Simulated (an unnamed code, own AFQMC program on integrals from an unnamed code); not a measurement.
# Ge2 (singlet): AFQMC on the coupled-cluster ladder at distance Ge1–Ge2 = 3.875 Å, cc-pVDZ, part 2 of 2

unnamed code, Gaussian basis, and an in-house AFQMC program on its integrals; all values are calculated; cc-pVDZ, frozen cores.

## 12. Phaseless AFQMC, first-order trial on RHF (settings varied)

It reads the integrals that the CCSD(T) run on this determinant wrote.

Command:

```
$ afqmc ham --method phaseless --trial mp1 --walkers 40 --populations 1 --least-time 40 --time-step 0.0025 --steps-per-block 5 --equilibration-blocks 480 --max-blocks 4800 --target-error 0.00136 --factor-cut 1e-05 --seed 7419 --release-times 0.2,0.4 --release-step 0.02 --release-every 80 --taylor-order 6
```

Standard output:

```text
orbitals 26  electrons 4 4  factors 161 of 658
reference energy -4150.44396902 Eh
CCSD correlation -0.23059270 Eh in 16 cycles, weight of the determinant in the CISD state 0.5997
energy of the start -4150.657419 Eh
 block  time / (1/Eh)  mean weight  energy / Eh
     1     0.013  0.9996  -4150.656860
     2     0.025  1.0006  -4150.656524
     3     0.037  0.9994  -4150.656423
     4     0.050  1.0004  -4150.655874
     5     0.062  1.0002  -4150.655597
     6     0.075  1.0000  -4150.654521
     7     0.088  0.9999  -4150.653806
     8     0.100  0.9994  -4150.653855
     9     0.112  1.0004  -4150.653741
    10     0.125  1.0005  -4150.653411
   133     1.663  1.0003  -4150.661694
   265     3.312  1.0005  -4150.681608
   397     4.963  0.9996  -4150.670073
   529     6.612  1.0004  -4150.717751
   661     8.263  1.0002  -4150.700279
   793     9.913  1.0005  -4150.666988
   925    11.562  0.9999  -4150.661054
  1057    13.213  1.0000  -4150.666497
  1189    14.863  0.9992  -4150.694800
  1321    16.513  0.9998  -4150.670423
  1453    18.163  0.9999  -4150.656511
  1585    19.812  0.9999  -4150.670704
  1717    21.463  1.0008  -4150.674686
  1849    23.113  1.0009  -4150.699115
  1981    24.762  1.0000  -4150.762777
  2113    26.412  1.0027  -4150.701609
  2245    28.062  1.0015  -4150.711609
  2377    29.712  1.0009  -4150.671863
  2509    31.363  1.0005  -4150.679862
  2641    33.013  0.9996  -4150.684054
  2773    34.663  1.0008  -4150.678222
  2905    36.312  0.9998  -4150.680902
  3037    37.962  0.9995  -4150.686971
  3169    39.613  1.0000  -4150.649651
  3301    41.262  0.9996  -4150.667455
  3433    42.912  1.0008  -4150.667446
  3565    44.562  1.0002  -4150.671006
  3697    46.212  1.0008  -4150.678965
  3829    47.862  0.9992  -4150.689194
  3961    49.513  1.0000  -4150.687800
  4093    51.163  1.0000  -4150.667213
  4225    52.812  1.0003  -4150.674656
  4357    54.462  1.0010  -4150.681413
  4489    56.112  1.0001  -4150.654714
  4621    57.763  1.0006  -4150.674141
  4753    59.413  1.0006  -4150.673835
  4885    61.062  0.9998  -4150.672694
  5017    62.713  0.9998  -4150.654136
  5149    64.362  1.0003  -4150.677247
blocks merged  error / Eh  count
     1  0.000273  4800
     2  0.000381  2400
     4  0.000530  1200
     8  0.000734  600
    16  0.001004  300
    32  0.001344  150
    64  0.001664  75
   128  0.001965  37
   256  0.002437  18
   512  0.003256  9
released: time / (1/Eh)  energy / Eh  error  mean overlap
  0.20  -4150.677654  0.003100  0.9936
  0.40  -4150.680176  0.003204  0.9903
energy -4150.678875 +/- 0.002437 Eh
```

Energy -112945.7261 ± 0.0663 eV. Caveats: constraint bias not in the error; error above the target; large difference. The error still grows with block length (0.0535 to 0.0886 eV), so the bar may be too small.

## 13. UHF

Input file in.yaml:

```yaml
crystal:
  periodic: [false, false, false]
  atoms:
    - {symbol: Ge, position_ang: [0.000000, 0.000000, 0.000000]}
    - {symbol: Ge, position_ang: [0.000000, 0.000000, 3.875000]}
basis:
  gaussian: {orbitals: cc-pVDZ}
magnetization: {spin_polarized: true, initial_magnetization: 0}
hamiltonian: {xc: hf}
output: {orbitals: {seedname: orbitals}}
```

Command:

```
$ dft run in.yaml --threads 1 --pin off --events-out ev --progress --plain --max-ram 1382MiB
```

Standard output (excerpt; [...] marks lines left out):

```text
Functional definition: HF
  name "HF"
  cite "Fock, Z. Phys. 61, 126 (1930) doi:10.1007/BF01340294"
  parent pbe
[...]
658 factors; integrals over basis functions are off by at most 4.2e-4 eV
[...]
mean field -112943.19827977 eV, -4150.5859811321 hartree, gradient 3.8e-6 eV, S^2 1.983184; 16 other end points of the search recorded, 0 dependent functions left out
reference -112943.19827977 eV, -4150.5859811321 hartree; 32, 32 occupied and 22, 22 virtual orbitals, 658 factors
Total energy: -112943.19827977 eV, -4150.5859811321 hartree
```

It took 30 s on 1 thread of Intel Xeon Platinum 8175M at 2.50GHz (Skylake/Cascade Lake), shared host.

From the report: ⟨S²⟩ of the determinant 1.983 (pure singlet: 0.00). The determinant is far from a pure spin state, so its energy mixes those of several spin states (harmless only where they are near-degenerate, as at dissociation).

## 14. CCSD(T) on UHF

in.yaml: that of step 13 with these lines changed.

```diff
@@ -8,3 +8,2 @@
 magnetization: {spin_polarized: true, initial_magnetization: 0}
-hamiltonian: {xc: hf}
-output: {orbitals: {seedname: orbitals}}
+correlation: {method: ccsd_t, electrons: outside_noble_gas, hamiltonian_folder: ham}
```

Same command.

Standard output (excerpt; [...] marks lines left out):

```text
Functional definition: HF
  name "HF"
  cite "Fock, Z. Phys. 61, 126 (1930) doi:10.1007/BF01340294"
  parent pbe
[...]
658 factors; integrals over basis functions are off by at most 4.2e-4 eV
[...]
mean field -112943.19827977 eV, -4150.5859811321 hartree, gradient 7.7e-8 eV, S^2 1.983184; 40 other end points of the search recorded, 0 dependent functions left out
determinant -112943.19827977 eV, -4150.5859811321 hartree, with singles and doubles -112946.33194647 eV, -4150.7011412592 hartree
determinant -112943.19588616 eV, -4150.5858931686 hartree, with singles and doubles -112946.30907448 eV, -4150.7003007290 hartree
determinant -112943.13104040 eV, -4150.5835101308 hartree, with singles and doubles -112946.30897488 eV, -4150.7002970688 hartree
determinant -112943.05428410 eV, -4150.5806893890 hartree, with singles and doubles -112946.16535349 eV, -4150.6950190802 hartree
[...]
determinant -112943.13104040 eV, -4150.5835101308 hartree, with singles and doubles -112946.31259982 eV, -4150.7004302831 hartree
determinant -112943.05428410 eV, -4150.5806893890 hartree, with singles and doubles -112946.16561385 eV, -4150.6950286481 hartree
determinant -112941.94183483 eV, -4150.5398076321 hartree, with singles and doubles -112946.17780550 eV, -4150.6954766831 hartree
determinant -112939.33393322 eV, -4150.4439690157 hartree, with singles and doubles -112945.49963940 eV, -4150.6705545388 hartree
28 core orbitals not correlated: weight in the atoms' cores, before any rotation towards them, 1.000 or more for the frozen orbitals, at most 0.000 for the correlated occupied ones
reference -112943.19827977 eV, -4150.5859811321 hartree; 4, 4 occupied and 22, 22 virtual orbitals, 658 factors
second order -2.25120128 eV of doubles, -0.00000000 eV of singles
cycle   1  -3.13807684 eV  change    1.4e-6 eV  update   5.0e-6
perturbative correction -0.05610011 eV, -0.0020616412 hartree
Total energy: -112946.39245673 eV, -4150.7033649702 hartree
```

Wall time 2.6 min (1 thread of Intel Xeon Platinum 8175M at 2.50GHz (Skylake/Cascade Lake), shared host).

From the report: ⟨S²⟩ of the determinant 1.983 (pure singlet: 0.00); correlation -3.1942 eV; T1 0.054; largest double amplitude 0.09. The determinant is far from a pure spin state, so its energy mixes those of several spin states (harmless only where they are near-degenerate, as at dissociation).

This run also writes the integrals to the folder ham.

## 15. CCSDT(Q) on UHF

in.yaml: that of step 14 with these lines changed.

```diff
@@ -8,2 +8,2 @@
 magnetization: {spin_polarized: true, initial_magnetization: 0}
-correlation: {method: ccsd_t, electrons: outside_noble_gas, hamiltonian_folder: ham}
+correlation: {method: ccsdt_q, electrons: outside_noble_gas}
```

The command is unchanged.

Standard output:

```text
Functional definition: HF
  name "HF"
  cite "Fock, Z. Phys. 61, 126 (1930) doi:10.1007/BF01340294"
  parent pbe
  exchange = exact_x
  correlation = 0
1030 factors; integrals over basis functions are off by at most 1.1e-7 eV
mean field evaluation 1: about -112939.2091 eV, gradient 2.4e0 eV
mean field evaluation 2: about -112939.2195 eV, gradient 2.5e0 eV
mean field evaluation 4: about -112939.3328 eV, gradient 2.2e-1 eV
mean field evaluation 8: about -112939.3339 eV, gradient 3.2e-2 eV
mean field evaluation 16: about -112939.3339 eV, gradient 1.1e-5 eV
mean field evaluation 32: about -112943.0839 eV, gradient 3.0e0 eV
mean field evaluation 64: about -112942.4914 eV, gradient 7.8e-2 eV
mean field evaluation 96: about -112943.0725 eV, gradient 3.1e-1 eV
mean field evaluation 128: about -112943.1977 eV, gradient 1.6e-1 eV
mean field evaluation 160: about -112942.2260 eV, gradient 9.5e-4 eV
mean field evaluation 192: about -112940.2757 eV, gradient 1.3e1 eV
mean field evaluation 224: about -112942.0067 eV, gradient 1.0e-4 eV
mean field evaluation 256: about -112942.4709 eV, gradient 5.2e-2 eV
mean field evaluation 288: about -112942.4959 eV, gradient 1.1e-1 eV
mean field evaluation 320: about -112942.0331 eV, gradient 3.3e-1 eV
mean field evaluation 352: about -112942.4654 eV, gradient 2.6e-3 eV
mean field evaluation 384: about -112942.4913 eV, gradient 8.2e-2 eV
mean field evaluation 416: about -112942.4620 eV, gradient 1.1e-1 eV
mean field evaluation 448: about -112941.7001 eV, gradient 7.7e0 eV
mean field evaluation 480: about -112943.1779 eV, gradient 8.6e-2 eV
mean field evaluation 512: about -112942.4929 eV, gradient 3.4e-1 eV
mean field evaluation 544: about -112943.1959 eV, gradient 8.4e-4 eV
mean field evaluation 576: about -112943.1959 eV, gradient 2.3e-6 eV
mean field evaluation 608: about -112940.9332 eV, gradient 5.5e-1 eV
mean field evaluation 640: about -112939.4126 eV, gradient 3.0e-1 eV
mean field evaluation 672: about -112940.4571 eV, gradient 1.0e1 eV
mean field evaluation 704: about -112943.1982 eV, gradient 1.0e-2 eV
mean field evaluation 736: about -112943.1727 eV, gradient 2.4e-1 eV
mean field evaluation 768: about -112943.1953 eV, gradient 1.0e-1 eV
mean field evaluation 800: about -112943.0945 eV, gradient 1.7e-1 eV
mean field evaluation 832: about -112943.1982 eV, gradient 4.5e-2 eV
mean field evaluation 864: about -112943.1250 eV, gradient 3.9e-1 eV
mean field evaluation 896: about -112942.4878 eV, gradient 3.7e-1 eV
mean field evaluation 928: about -112942.4137 eV, gradient 3.0e-3 eV
mean field evaluation 960: about -112942.4141 eV, gradient 5.7e-2 eV
mean field evaluation 992: about -112942.4710 eV, gradient 1.3e-1 eV
mean field evaluation 1024: about -112942.4303 eV, gradient 2.0e-1 eV
mean field evaluation 1056: about -112942.4571 eV, gradient 7.2e-1 eV
mean field evaluation 1088: about -112942.3623 eV, gradient 3.5e-1 eV
mean field evaluation 1120: about -112942.4389 eV, gradient 7.9e-2 eV
mean field evaluation 1152: about -112942.4166 eV, gradient 2.5e-1 eV
mean field evaluation 1184: about -112942.4712 eV, gradient 2.5e-4 eV
mean field evaluation 1216: about -112942.2118 eV, gradient 8.8e-1 eV
mean field evaluation 1248: about -112942.3484 eV, gradient 5.5e-1 eV
mean field evaluation 1280: about -112942.3255 eV, gradient 4.6e-1 eV
mean field evaluation 1312: about -112942.4620 eV, gradient 2.4e-1 eV
mean field evaluation 1344: about -112941.3451 eV, gradient 1.4e-1 eV
mean field evaluation 1376: about -112941.2634 eV, gradient 5.4e-1 eV
mean field evaluation 1408: about -112941.3143 eV, gradient 1.3e-1 eV
Error: SIGTERM received: run cancelled behind 1426 evaluations of the mean field
```

It took 2.2 min on 1 thread of Intel Xeon Platinum 8175M at 2.50GHz (Skylake/Cascade Lake), shared host.

The run was cut at its time limit; it gives no energy for the table.

## 16. Phaseless AFQMC, CISD trial on UHF

It reads the integrals that the CCSD(T) run on this determinant wrote.

Command:

```
$ afqmc ham --method phaseless --trial cisd --walkers 70 --populations 1 --least-time 40 --time-step 0.005 --steps-per-block 50 --equilibration-blocks 40 --max-blocks 300 --target-error 0.00068 --factor-cut 1e-05 --start spin_pure --seed 9161 --release-times 0.24,0.51,0.99,1.62,2.4 --release-step 0.03 --release-every 4 --taylor-order 6
```

Standard output:

```text
orbitals 26  electrons 4 4  factors 161 of 658
reference energy -4150.58598113 Eh
CCSD correlation -0.11532186 Eh in 26 cycles, weight of the determinant in the CISD state 0.8563
energy of the start -4150.689758 Eh
 block  time / (1/Eh)  mean weight  energy / Eh
     1     0.250  0.9999  -4150.692374
     2     0.500  1.0003  -4150.694959
     3     0.750  1.0000  -4150.698716
     4     1.000  1.0012  -4150.699224
     5     1.250  1.0002  -4150.700383
     6     1.500  0.9997  -4150.701374
     7     1.750  1.0003  -4150.700974
     8     2.000  0.9991  -4150.702101
     9     2.250  1.0000  -4150.703604
    10     2.500  1.0013  -4150.704678
    11     2.750  0.9987  -4150.703301
    16     4.000  0.9994  -4150.702887
    21     5.250  1.0007  -4150.704789
    26     6.500  0.9991  -4150.706028
    31     7.750  0.9996  -4150.705510
    36     9.000  1.0001  -4150.706469
    41    10.250  0.9990  -4150.705397
    46    11.500  1.0008  -4150.705021
    51    12.750  0.9994  -4150.703426
    56    14.000  0.9998  -4150.707514
    61    15.250  1.0004  -4150.701768
    66    16.500  0.9995  -4150.704262
    71    17.750  1.0003  -4150.706678
    76    19.000  1.0004  -4150.705439
    81    20.250  1.0007  -4150.705027
    86    21.500  1.0014  -4150.708500
    91    22.750  0.9996  -4150.703316
    96    24.000  1.0007  -4150.703258
   101    25.250  0.9997  -4150.702751
   106    26.500  0.9997  -4150.704988
   111    27.750  0.9998  -4150.704068
   116    29.000  1.0007  -4150.705898
   121    30.250  1.0003  -4150.705680
   126    31.500  1.0008  -4150.705879
   131    32.750  1.0004  -4150.704414
   136    34.000  0.9994  -4150.703868
   141    35.250  1.0010  -4150.706445
   146    36.500  1.0004  -4150.701430
   151    37.750  0.9999  -4150.703935
   156    39.000  0.9985  -4150.707446
   161    40.250  1.0016  -4150.706626
   166    41.500  1.0001  -4150.701924
   171    42.750  1.0008  -4150.709660
   176    44.000  1.0016  -4150.701735
   181    45.250  1.0012  -4150.701552
   186    46.500  1.0019  -4150.704978
   191    47.750  1.0007  -4150.707597
   196    49.000  0.9998  -4150.706302
blocks merged  error / Eh  count
     1  0.000214  160
     2  0.000268  80
     4  0.000330  40
     8  0.000391  20
    16  0.000333  10
released: time / (1/Eh)  energy / Eh  error  mean overlap
  0.24  -4150.705341  0.000410  0.9984
  0.51  -4150.705628  0.000442  0.9949
  0.99  -4150.706110  0.000477  0.9836
  1.62  -4150.705980  0.000448  0.9771
  2.40  -4150.707216  0.000727  0.9989
energy -4150.705060 +/- 0.000391 Eh
```

Energy -112946.4386 ± 0.0106 eV. Caveats: constraint bias not in the error.

## 17. Phaseless AFQMC, CISD trial on UHF (settings varied)

It reads the integrals that the CCSD(T) run on this determinant wrote.

Command:

```
$ afqmc ham --method phaseless --trial cisd --walkers 160 --populations 1 --least-time 40 --time-step 0.02 --steps-per-block 50 --equilibration-blocks 3 --max-blocks 60 --target-error 0.00136 --factor-cut 1e-05 --start determinant --seed 9689 --release-times 0.5,1,2 --release-step 0.02 --release-every 1 --taylor-order 6
```

Standard output:

```text
orbitals 26  electrons 4 4  factors 161 of 658
reference energy -4150.58598113 Eh
CCSD correlation -0.11532186 Eh in 26 cycles, weight of the determinant in the CISD state 0.8563
energy of the start -4150.701303 Eh
 block  time / (1/Eh)  mean weight  energy / Eh
     1     1.000  0.9959  -4150.700757
     2     2.000  0.9988  -4150.702495
     3     3.000  1.0014  -4150.703916
     4     4.000  1.0023  -4150.703430
     5     5.000  1.0016  -4150.703891
     6     6.000  1.0003  -4150.703248
     7     7.000  0.9992  -4150.703073
     8     8.000  0.9990  -4150.705063
     9     9.000  1.0000  -4150.703159
    10    10.000  1.0032  -4150.709392
    11    11.000  0.9980  -4150.703011
    12    12.000  0.9994  -4150.703210
    13    13.000  1.0006  -4150.704184
    14    14.000  1.0003  -4150.703571
    15    15.000  1.0003  -4150.702902
    16    16.000  0.9950  -4150.703566
    17    17.000  1.0019  -4150.702686
    18    18.000  0.9985  -4150.704094
    19    19.000  0.9961  -4150.708722
    20    20.000  1.0005  -4150.708585
    21    21.000  1.0024  -4150.704207
    22    22.000  1.0016  -4150.704865
    23    23.000  0.9976  -4150.703790
    24    24.000  1.0005  -4150.704050
    25    25.000  0.9992  -4150.704642
    26    26.000  1.0013  -4150.703961
    27    27.000  1.0026  -4150.703066
    28    28.000  1.0018  -4150.702511
    29    29.000  1.0009  -4150.703505
    30    30.000  0.9962  -4150.704030
    31    31.000  1.0020  -4150.704812
    32    32.000  1.0027  -4150.704573
    33    33.000  0.9923  -4150.706589
    34    34.000  0.9946  -4150.704635
    35    35.000  0.9995  -4150.704484
    36    36.000  1.0035  -4150.704725
    37    37.000  1.0009  -4150.706510
    38    38.000  1.0016  -4150.704430
    39    39.000  1.0003  -4150.701439
    40    40.000  0.9995  -4150.701036
    41    41.000  0.9991  -4150.702121
    42    42.000  1.0011  -4150.701544
    43    43.000  1.0038  -4150.703876
blocks merged  error / Eh  count
     1  0.000283  40
     2  0.000299  20
     4  0.000316  10
released: time / (1/Eh)  energy / Eh  error  mean overlap
  0.50  -4150.704206  0.000272  1.0025
  1.00  -4150.704332  0.000341  0.9979
  2.00  -4150.704611  0.000373  0.9986
energy -4150.704129 +/- 0.000299 Eh
```

Hardware: 1 thread of Intel Xeon Platinum 8175M at 2.50GHz (Skylake/Cascade Lake), shared host.

Energy -112946.4133 ± 0.0081 eV. The run doesn't count as converged. Caveats: constraint bias not in the error; error not settled.

## 18. AFQMC on the ladder

On the RHF determinant, counted from CCSDT(Q) (a yardstick, not exact):

```
                                                             level   energy (eV)  from CCSDT(Q) (meV)  statistical error (meV)
                                                                HF  -112939.3339              +7190.3                                  
                                                               MP2  -112945.1422              +1382.0                                  
                                                              CCSD  -112945.6088               +915.5                                  
                                                           CCSD(T)  -112946.4313                +93.0                                  
                                                          CCSDT(Q)  -112946.5242                  0.0                                  
               Phaseless AFQMC, CISD trial, step 0.005, 70 walkers  -112945.9420               +582.3                     48.5
Phaseless AFQMC, single-determinant trial, step 0.005, 140 walkers  -112945.0764              +1447.9                    121.6
       Phaseless AFQMC, first-order trial, step 0.0025, 40 walkers  -112945.7261               +798.2                     66.3
```

On the UHF determinant, counted from CCSD(T) (a yardstick, not exact):

```
                                              level   energy (eV)  from CCSD(T) (meV)  statistical error (meV)
                                                 HF  -112943.1983             +3194.2                                  
                                                MP2  -112945.4495              +943.0                                  
                                               CCSD  -112946.3364               +56.1                                  
                                            CCSD(T)  -112946.3925                 0.0                                  
Phaseless AFQMC, CISD trial, step 0.005, 70 walkers  -112946.4386               -46.1                     10.6
```

The functionals' totals stand on their own zeros and serve differences with other points: PBE -113013.434 eV; r2SCAN -113029.645 eV; PBE0 -113016.179 eV; B3LYP -113033.092 eV; wB97M-V -113024.390 eV; B2PLYP -113007.889 eV.

## 19. What came out

What follows sums up all 2 parts.

| quantity | value |
| --- | --- |
| CCSD(T) on RHF from CCSDT(Q) | +93.0 meV |
| Phaseless AFQMC, CISD trial on RHF from CCSDT(Q) | +582.3 ± 48.5 meV |
| Phaseless AFQMC, single-determinant trial on RHF from CCSDT(Q) | +1447.9 ± 121.6 meV |
| Phaseless AFQMC, CISD trial on UHF from CCSD(T) | -46.1 ± 10.6 meV |

In words: On RHF the phaseless walk with the CISD trial lies +582.3 meV from CCSDT(Q), 12 times its error bar. A single-determinant trial moves the result by +865.6 meV. On UHF the phaseless walk with the CISD trial lies -46.1 meV from CCSD(T), 4 times its error bar. Error bars are statistical and leave out the constraint, the time step and what remains of the start.
